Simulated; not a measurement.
**SnO2: F on a O site**

What does F on a O site do to the electrons of SnO2? The defect is relaxed in a supercell and its densities are compared with the perfect crystal's.

Program: an electronic-structure code. Level of theory: DFT PBE, scalar-relativistic, plane waves, PAW. These are calculated values, not measurements.

## Step 1: The structure to begin with

Symmetry: Pa-3, No. 205, cubic system. Conventional cell: a = 5.175 Å, b = 5.175 Å, c = 5.175 Å, α = 90.00°, β = 90.00°, γ = 90.00°. Sn (site symmetry -3) has 6 O at 2.11 Å as nearest neighbours. Around O (site symmetry 3) lie 3 Sn at 2.11 Å.

As a file:

```cif
data_structure
_symmetry_space_group_name_H-M 'Pa-3'
_symmetry_Int_Tables_number 205
_cell_length_a 5.1753
_cell_length_b 5.1753
_cell_length_c 5.1753
_cell_angle_alpha 90.000
_cell_angle_beta 90.000
_cell_angle_gamma 90.000
_cell_volume 138.61
loop_
_atom_site_label
_atom_site_type_symbol
_atom_site_symmetry_multiplicity
_atom_site_Wyckoff_symbol
_atom_site_fract_x
_atom_site_fract_y
_atom_site_fract_z
_atom_site_occupancy
Sn1 Sn 4 a 0.00000 0.50000 0.50000 1
O1 O 8 c 0.33890 0.16110 0.83890 1
```

The runs take a perfect supercell of 48 atoms; the defect goes to fractional position (0.000, 0.089, 0.250).

## Step 2: The perfect supercell

The input, input.yaml:

```yaml
crystal:
  lattice:
    - [-5.175256, 5.175256, 5.175256]
    - [5.175256, -5.175256, 5.175256]
    - [5.175256, 5.175256, -5.175256]
  atoms:
    - { symbol: Sn, position: [0.5, 0.25, 0.25] }
    - { symbol: Sn, position: [0.0, 0.75, 0.25] }
    - { symbol: Sn, position: [0.0, 0.25, 0.75] }
    - { symbol: Sn, position: [0.5, 0.75, 0.75] }
    - { symbol: Sn, position: [0.75, 0.25, 0.0] }
    - { symbol: Sn, position: [0.25, 0.75, 0.0] }
    - { symbol: Sn, position: [0.25, 0.25, 0.5] }
    - { symbol: Sn, position: [0.75, 0.75, 0.5] }
    - { symbol: Sn, position: [0.75, 0.0, 0.25] }
    - { symbol: Sn, position: [0.25, 0.5, 0.25] }
    - { symbol: Sn, position: [0.25, 0.0, 0.75] }
    - { symbol: Sn, position: [0.75, 0.5, 0.75] }
    - { symbol: Sn, position: [0.0, 0.0, 0.0] }
    - { symbol: Sn, position: [0.5, 0.5, 0.0] }
    - { symbol: Sn, position: [0.5, 0.0, 0.5] }
    - { symbol: Sn, position: [0.0, 0.5, 0.5] }
    - { symbol: O, position: [0.0, 0.088902, 0.25] }
    - { symbol: O, position: [0.5, 0.588902, 0.25] }
    - { symbol: O, position: [0.5, 0.088902, 0.75] }
    - { symbol: O, position: [0.0, 0.588902, 0.75] }
    - { symbol: O, position: [0.088902, 0.25, 0.0] }
    - { symbol: O, position: [0.588902, 0.75, 0.0] }
    - { symbol: O, position: [0.588902, 0.25, 0.5] }
    - { symbol: O, position: [0.088902, 0.75, 0.5] }
    - { symbol: O, position: [0.25, 0.0, 0.088902] }
    - { symbol: O, position: [0.75, 0.5, 0.088902] }
    - { symbol: O, position: [0.75, 0.0, 0.588902] }
    - { symbol: O, position: [0.25, 0.5, 0.588902] }
    - { symbol: O, position: [0.661098, 0.161098, 0.161098] }
    - { symbol: O, position: [0.161098, 0.661098, 0.161098] }
    - { symbol: O, position: [0.161098, 0.161098, 0.661098] }
    - { symbol: O, position: [0.661098, 0.661098, 0.661098] }
    - { symbol: O, position: [0.338902, 0.338902, 0.338902] }
    - { symbol: O, position: [0.838902, 0.838902, 0.338902] }
    - { symbol: O, position: [0.838902, 0.338902, 0.838902] }
    - { symbol: O, position: [0.338902, 0.838902, 0.838902] }
    - { symbol: O, position: [0.25, 0.0, 0.411098] }
    - { symbol: O, position: [0.75, 0.5, 0.411098] }
    - { symbol: O, position: [0.75, 0.0, 0.911098] }
    - { symbol: O, position: [0.25, 0.5, 0.911098] }
    - { symbol: O, position: [0.411098, 0.25, 0.0] }
    - { symbol: O, position: [0.911098, 0.75, 0.0] }
    - { symbol: O, position: [0.911098, 0.25, 0.5] }
    - { symbol: O, position: [0.411098, 0.75, 0.5] }
    - { symbol: O, position: [0.0, 0.411098, 0.25] }
    - { symbol: O, position: [0.5, 0.911098, 0.25] }
    - { symbol: O, position: [0.5, 0.411098, 0.75] }
    - { symbol: O, position: [0.0, 0.911098, 0.75] }
basis:
  ecutwfc: 420
  fft_grid_basis: typed
kpoints:
  mp_grid: { grid: [2, 2, 2] }
hamiltonian:
  xc: pbe
  pseudopotentials: { kind: paw }
scf:
  occupations: { method: gaussian, width: 0.05 }
output:
  forces: true
  stress: false
  eigenvalues: true
  bader: false
  write_density: true
  volumetric_format: npy
```

Started as:

```bash
$ dft run input.yaml --threads 4 --pin off --max-ram 10240MiB --backend cpu --events-out ev --progress --plain --runs-dir out
```

Log, shortened:

```text
Warning: RAYON_NUM_THREADS=4 ignored (pool sized by the plan → 4); use --threads N
[...]
Pseudopotentials: kind: paw
Pseudopotential: Sn, paw, valence charge 14, recommended cutoff 420 eV (normal), Sn.paw
Pseudopotential: O, paw, valence charge 6, recommended cutoff 420 eV (normal), O.paw
Functional definition: PBE
[...]
Crystal: 48 atoms, lattice volume = 554.441 Å³
Basis set: ecut = 420 eV, 10833 PW (Γ), exchange–correlation on 120×120×120 points (8 copies of the dense FFT grid, shifted against one another)
Bands: 256, of which v1, the nominal top of the filled ones, is band 208 counted from 1 (207 counted from 0)
Symmetry: 96 space group operations
Space group: Pa-3 (ITA 205), of the structure as read, at distance tolerance 8.2e-5 Å
[...]
SCF iter   6: F=-114538.822529 eV  HF=-114538.822529 eV  |F-HF|=9.79e-9  |Δ(HF+E_count)|=   1.58e-6  Δρ=1.36e-6  dr2=6.44e-9  ethr=2.40e-11  ⟨swp⟩=10.7  Hψ=3071  notcnv=0
[...]
SCF converged after 6 iterations
Free energy (F): -114538.822529 eV
[...]
E sigma→0 (E₀):  -114538.822529 eV
Fermi energy:    10.337310 eV
[...]
--- Forces (eV/Å), atoms counted from 1 ---
  atom   1  Sn    -0.00000000    -0.00000000     0.00000000
  atom   2  Sn    -0.00000000     0.00000000     0.00000000
  atom   3  Sn    -0.00000000    -0.00000000    -0.00000000
  atom   4  Sn    -0.00000000     0.00000000     0.00000000
  atom   5  Sn    -0.00000000    -0.00000000    -0.00000000
  atom   6  Sn    -0.00000000     0.00000000    -0.00000000
  atom   7  Sn    -0.00000000    -0.00000000     0.00000000
  atom   8  Sn    -0.00000000    -0.00000000    -0.00000000
[...]
--- Band table (eV) ---
[...]
```

It took 8.8 s on 4 threads of Arm Neoverse V1, shared host; peak memory 2 GiB.

## Step 3: Relaxing the defect cell


The input, input.yaml:

```yaml
crystal:
  lattice:
    - [-5.175256, 5.175256, 5.175256]
    - [5.175256, -5.175256, 5.175256]
    - [5.175256, 5.175256, -5.175256]
  atoms:
    - { symbol: Sn, position: [0.5, 0.25, 0.25] }
    - { symbol: Sn, position: [0.0016248446, 0.7573263156, 0.2487588323] }
    - { symbol: Sn, position: [0.0, 0.25, 0.75] }
    - { symbol: Sn, position: [0.5, 0.75, 0.75] }
    - { symbol: Sn, position: [0.75, 0.25, 0.0] }
    - { symbol: Sn, position: [0.25, 0.75, 0.0] }
    - { symbol: Sn, position: [0.2513953446, 0.2537890845, 0.5038148676], spin: 0.5 }
    - { symbol: Sn, position: [0.75, 0.75, 0.5] }
    - { symbol: Sn, position: [0.7486297635, -0.0048552674, 0.2491915384], spin: 0.5 }
    - { symbol: Sn, position: [0.25, 0.5, 0.25] }
    - { symbol: Sn, position: [0.25, 0.0, 0.75] }
    - { symbol: Sn, position: [0.75, 0.5, 0.75] }
    - { symbol: Sn, position: [-0.0011889638, 0.0026861042, -0.0071082088], spin: 0.5 }
    - { symbol: Sn, position: [0.5, 0.5, 0.0] }
    - { symbol: Sn, position: [0.5, 0.0, 0.5] }
    - { symbol: Sn, position: [0.0, 0.5, 0.5] }
    - { symbol: F, position: [0.0022084669, 0.0922061164, 0.2536547151], spin: 0.5 }
    - { symbol: O, position: [0.5, 0.588902, 0.25] }
    - { symbol: O, position: [0.5, 0.088902, 0.75] }
    - { symbol: O, position: [0.0, 0.588902, 0.75] }
    - { symbol: O, position: [0.088902, 0.25, 0.0] }
    - { symbol: O, position: [0.588902, 0.75, 0.0] }
    - { symbol: O, position: [0.588902, 0.25, 0.5] }
    - { symbol: O, position: [0.088902, 0.75, 0.5] }
    - { symbol: O, position: [0.25, 0.0, 0.088902] }
    - { symbol: O, position: [0.75, 0.5, 0.088902] }
    - { symbol: O, position: [0.75, 0.0, 0.588902] }
    - { symbol: O, position: [0.25, 0.5, 0.588902] }
    - { symbol: O, position: [0.661098, 0.161098, 0.161098] }
    - { symbol: O, position: [0.161098, 0.661098, 0.161098] }
    - { symbol: O, position: [0.161098, 0.161098, 0.661098] }
    - { symbol: O, position: [0.661098, 0.661098, 0.661098] }
    - { symbol: O, position: [0.3357794583, 0.3402697282, 0.3341924709] }
    - { symbol: O, position: [0.8365558154, 0.8378229235, 0.3427965981] }
    - { symbol: O, position: [0.838902, 0.338902, 0.838902] }
    - { symbol: O, position: [0.338902, 0.838902, 0.838902] }
    - { symbol: O, position: [0.252908492, -0.006296655, 0.405760966] }
    - { symbol: O, position: [0.75, 0.5, 0.411098] }
    - { symbol: O, position: [0.7545520795, 0.004040938, 0.9194742181] }
    - { symbol: O, position: [0.25, 0.5, 0.911098] }
    - { symbol: O, position: [0.411098, 0.25, 0.0] }
    - { symbol: O, position: [0.9147649304, 0.7501351785, 0.0037648078] }
    - { symbol: O, position: [0.9184563362, 0.2529142052, 0.5032674645] }
    - { symbol: O, position: [0.411098, 0.75, 0.5] }
    - { symbol: O, position: [-0.002568063, 0.4071925495, 0.248954807] }
    - { symbol: O, position: [0.5, 0.911098, 0.25] }
    - { symbol: O, position: [0.5, 0.411098, 0.75] }
    - { symbol: O, position: [0.0, 0.911098, 0.75] }
magnetization:
  spin_polarized: true
basis:
  ecutwfc: 420
  fft_grid_basis: typed
kpoints:
  mp_grid: { grid: [2, 2, 2] }
hamiltonian:
  xc: pbe
  pseudopotentials: { kind: paw }
scf:
  occupations: { method: gaussian, width: 0.05 }
output:
  forces: true
  stress: false
  eigenvalues: false
  bader: false
  write_density: false
  volumetric_format: npy
  populations: true
relax:
  adjacent_minimum: "off"
  max_steps: 30
  f_tol: 0.05
```

Started as:

```bash
$ dft run input.yaml --threads 4 --pin off --max-ram 10240MiB --backend cpu --events-out ev --progress --plain --runs-dir out
```

Log:

```text
settings of this run that can trade accuracy for cost: output.eigenvalues: false. Do not mix this run's numbers with those of runs without the same settings; the input reference describes each key
Warning: RAYON_NUM_THREADS=4 ignored (pool sized by the plan → 4); use --threads N
Engine: dft, aarch64-unknown-linux-gnu
[... 2 set-up lines as earlier in the session ...]
Pseudopotential: F, paw, valence charge 7, recommended cutoff 420 eV (normal), F.paw
[... 2 set-up lines as earlier in the session ...]
  parameter kappa = 0.804
  parameter beta = 0.06672455060314922
  exchange = pbe_x(kappa = kappa, mu = beta*pi^2/3)
  correlation = pbe_c(beta = beta)
Crystal: 48 atoms, lattice volume = 554.441 Å³
Basis set: ecut = 420 eV, 10833 PW (Γ), exchange–correlation on 120×120×120 points (8 copies of the dense FFT grid, shifted against one another)
Bands: 258, of which v1, the nominal top of the filled ones, is band 209 counted from 1 (208 counted from 0)
Symmetry: 1 space group operations
Space group: P1 (ITA 1), of the structure as read, at distance tolerance 8.2e-5 Å
Magnetic group: BNS 1.1 (UNI 1), of the structure as read, at distance tolerance 8.2e-5 Å
k-points: 8
Non-local potential: Sn, projectors of the file, l = 0: 2, l = 1: 2, l = 2: 2, l = 3: 2
Non-local potential: F, projectors of the file, l = 0: 2, l = 1: 2, l = 2: 1
Non-local potential: O, projectors of the file, l = 0: 2, l = 1: 2, l = 2: 1
PAW form: soft (Blöchl's): semilocal exchange-correlation on the pseudo side does not see the compensation charge
PAW one-centre angular grid: Sn, 590 points (default); XC on 64 Gauss nodes
PAW one-centre angular grid: F, 110 points (default); XC on 64 Gauss nodes
PAW one-centre angular grid: O, 110 points (default); XC on 64 Gauss nodes
Initial density: superposition of atomic densities (chi_scale 0.1, normalization cell, long waves kept (reshape's long-wave potential 0.25 eV rms))
Starting moments: Σ|m| = 2 μB on 4 of 48 sites
Initial wavefunctions: pseudopotential atomic-orbital guess
Functional: x = pbe(κ = 0.804, μ = 0.2195149727645171), c = pbe(β = 0.06672455060314922)
SCF iter   1: F=—  HF=-114793.378678 eV  |F-HF|=—  |Δ(HF+E_count)|=         —  Δρ=5.84e-2 (↑5.84e-2 ↓5.56e-2)  dr2=7.08e1  dr2_m=6.23e-1  M=0.336 μB ∫|m|=0.447 μB  β_m=0.30  ethr=3.10e-3  ⟨swp⟩=5.2  Hψ=16371  notcnv=0  defer=279
preconditioner: auto → Kerker (q_TF=auto, 2.602 Å⁻¹)  [metal: Δε(μ)=0.011 eV  Ē_g=19.571 eV  σ=0.050 eV  W_gap=0.12  n_scr=176 (ndim 8)  ℏωp=32.2 eV  f_vac=0.000  D(μ)=17.58/eV (n_scr^D=134)]
spin=Collinear: Kerker preconditioning applied to the charge; magnetization (m = ρ↑ − ρ↓) channel mixes plain (no charge-response kernel on spin).
SCF iter   2: F=—  HF=-114784.264960 eV  |F-HF|=—  |Δ(HF+E_count)|=    9.11e0  Δρ=3.21e-2 (↑3.06e-2 ↓3.21e-2)  dr2=1.97e1  dr2_m=4.02e-1  M=0.231 μB ∫|m|=0.311 μB  β_m=0.30  ethr=3.10e-3  ⟨swp⟩=2.0  Hψ=8191  notcnv=0  defer=684
SCF iter   3: F=—  HF=-114781.149316 eV  |F-HF|=—  |Δ(HF+E_count)|=    3.12e0  Δρ=1.98e-2 (↑1.80e-2 ↓1.98e-2)  dr2=7.90e0  dr2_m=2.14e-1  M=0.204 μB ∫|m|=0.258 μB  β_m=0.30  ethr=3.10e-3  ⟨swp⟩=2.0  Hψ=4842  notcnv=0  defer=684
SCF iter   4: F=—  HF=-114779.595179 eV  |F-HF|=—  |Δ(HF+E_count)|=    1.55e0  Δρ=9.52e-3 (↑8.78e-3 ↓9.52e-3)  dr2=2.28e0  dr2_m=1.13e-1  M=0.207 μB ∫|m|=0.239 μB  β_m=0.30  ethr=1.89e-3  ⟨swp⟩=2.5  Hψ=4982  notcnv=0  defer=694
SCF iter   5: F=—  HF=-114779.295175 eV  |F-HF|=—  |Δ(HF+E_count)|=   3.00e-1  Δρ=6.25e-3 (↑6.25e-3 ↓4.30e-3)  dr2=8.34e-1  dr2_m=5.98e-2  M=0.174 μB ∫|m|=0.197 μB  β_m=0.30  ethr=5.47e-4  ⟨swp⟩=3.0  Hψ=6983  notcnv=0  defer=704
SCF iter   6: F=—  HF=-114779.235344 eV  |F-HF|=—  |Δ(HF+E_count)|=   5.98e-2  Δρ=4.61e-3 (↑4.61e-3 ↓3.54e-3)  dr2=4.89e-1  dr2_m=3.20e-2  M=0.142 μB ∫|m|=0.160 μB  β_m=0.30  ethr=2.00e-4  ⟨swp⟩=2.6  Hψ=4254  notcnv=0  defer=704
[... 114 lines left out ...]
    - { symbol: O, position: [0.5018256258861351, 0.09007611875446517, 0.7512029342817048] }
    - { symbol: O, position: [-0.00019286280829371172, 0.5885709982848035, 0.748607166829355] }
    - { symbol: O, position: [0.08955694253140656, 0.24781228356994983, -0.00200085897198303] }
    - { symbol: O, position: [0.5885659927905749, 0.7523159169790895, 0.003589883659239665] }
    - { symbol: O, position: [0.5860585707665824, 0.2505310520307176, 0.5008683844087157] }
    - { symbol: O, position: [0.0911059421143511, 0.7489158357892978, 0.4980563765611664] }
    - { symbol: O, position: [0.24680270183153483, -0.0011257560189704696, 0.08500788108325555] }
    - { symbol: O, position: [0.752326795979693, 0.5009977494901263, 0.0930259667408368] }
    - { symbol: O, position: [0.7495441807812296, -0.000196092212873894, 0.585235943704679] }
    - { symbol: O, position: [0.25240521285079975, 0.4999463475594632, 0.5915190770754597] }
    - { symbol: O, position: [0.6588436876295902, 0.15855124460749095, 0.16086170708897127] }
    - { symbol: O, position: [0.15737330319510107, 0.658087259996027, 0.15929533212388847] }
    - { symbol: O, position: [0.16541346401240467, 0.16401867524849914, 0.6617970834052662] }
    - { symbol: O, position: [0.6652754453244641, 0.6648118149049265, 0.6644041913539971] }
    - { symbol: O, position: [0.3342517819284221, 0.3359552060233202, 0.337898401099359] }
    - { symbol: O, position: [0.8413421867266666, 0.8436104905545243, 0.3382761984289888] }
    - { symbol: O, position: [0.8398209119890095, 0.33901026024443526, 0.8390663073013478] }
    - { symbol: O, position: [0.3386231727319816, 0.8388418240573364, 0.8387000874135877] }
    - { symbol: O, position: [0.24735568307635541, 0.0025301346571597327, 0.40908724110405914] }
    - { symbol: O, position: [0.749647414616175, 0.4994631813328211, 0.41058673701802095] }
    - { symbol: O, position: [0.7540831125675158, 0.0020036275177207213, 0.9162800748512963] }
    - { symbol: O, position: [0.2504787567738317, 0.5004793154255599, 0.9117429475777854] }
    - { symbol: O, position: [0.41169790569422093, 0.2502599638372244, -9.209952257716036e-5] }
    - { symbol: O, position: [0.9121255812345357, 0.7554636934555462, 0.003082262612066483] }
    - { symbol: O, position: [0.9125191351678996, 0.2481899363769577, 0.4963418187062991] }
    - { symbol: O, position: [0.41134318795368663, 0.7500751024853847, 0.5007559206412526] }
    - { symbol: O, position: [0.00026171704161881415, 0.40377106562866727, 0.2501378762959481] }
    - { symbol: O, position: [0.4909318582137374, 0.9085669770067306, 0.2507182330878487] }
    - { symbol: O, position: [0.5101965780953074, 0.41791632832651615, 0.7594765546377286] }
    - { symbol: O, position: [-0.0002918162110170236, 0.9079820209510979, 0.7401729769028172] }
--- Löwdin populations: 48 sites ---
  site symbol       q [e]    m [muB]
     0     Sn     12.3447     0.0000
     1     Sn     12.3360     0.0000
     2     Sn     12.3448     0.0000
     3     Sn     12.3448     0.0000
     4     Sn     12.3362     0.0000
     5     Sn     12.3345     0.0000
     6     Sn     12.3285     0.0000
     7     Sn     12.3377     0.0000
     8     Sn     12.3287     0.0000
     9     Sn     12.3362     0.0000
    10     Sn     12.3345     0.0000
    11     Sn     12.3377     0.0000
    12     Sn     12.3289     0.0000
    13     Sn     12.3345     0.0000
    14     Sn     12.3376     0.0000
    15     Sn     12.3362     0.0000
    16      F      7.4651     0.0000
    17      O      6.7806     0.0000
    18      O      6.7806     0.0000
    19      O      6.7806     0.0000
    20      O      6.7784     0.0000
    21      O      6.7767     0.0000
    22      O      6.7814     0.0000
    23      O      6.7824     0.0000
    24      O      6.7767     0.0000
    25      O      6.7824     0.0000
    26      O      6.7814     0.0000
    27      O      6.7784     0.0000
    28      O      6.7784     0.0000
    29      O      6.7824     0.0000
    30      O      6.7767     0.0000
    31      O      6.7814     0.0000
    32      O      6.7760     0.0000
    33      O      6.7803     0.0000
    34      O      6.7806     0.0000
    35      O      6.7799     0.0000
    36      O      6.7803     0.0000
    37      O      6.7806     0.0000
    38      O      6.7760     0.0000
    39      O      6.7799     0.0000
    40      O      6.7799     0.0000
    41      O      6.7803     0.0000
    42      O      6.7760     0.0000
    43      O      6.7806     0.0000
    44      O      6.7857     0.0000
    45      O      6.7845     0.0000
    46      O      6.7845     0.0000
    47      O      6.7845     0.0000
  spilling = 0.004713 (of n_electrons = 417.000000)
settings of this run that can trade accuracy for cost: output.eigenvalues: false. Do not mix this run's numbers with those of runs without the same settings; the input reference describes each key
```

Run time: 4.9 min. Hardware: 4 threads of Arm Neoverse V1, shared host; peak memory 3.7 GiB.

```tsv
step	energy from step 1 (eV)	largest force component (eV/Å)
1	0.000	2.042
2	-0.636	0.422
3	-0.713	0.389
4	-0.771	0.022
5	-0.771	0.022
```

[end of part 1 of 4]
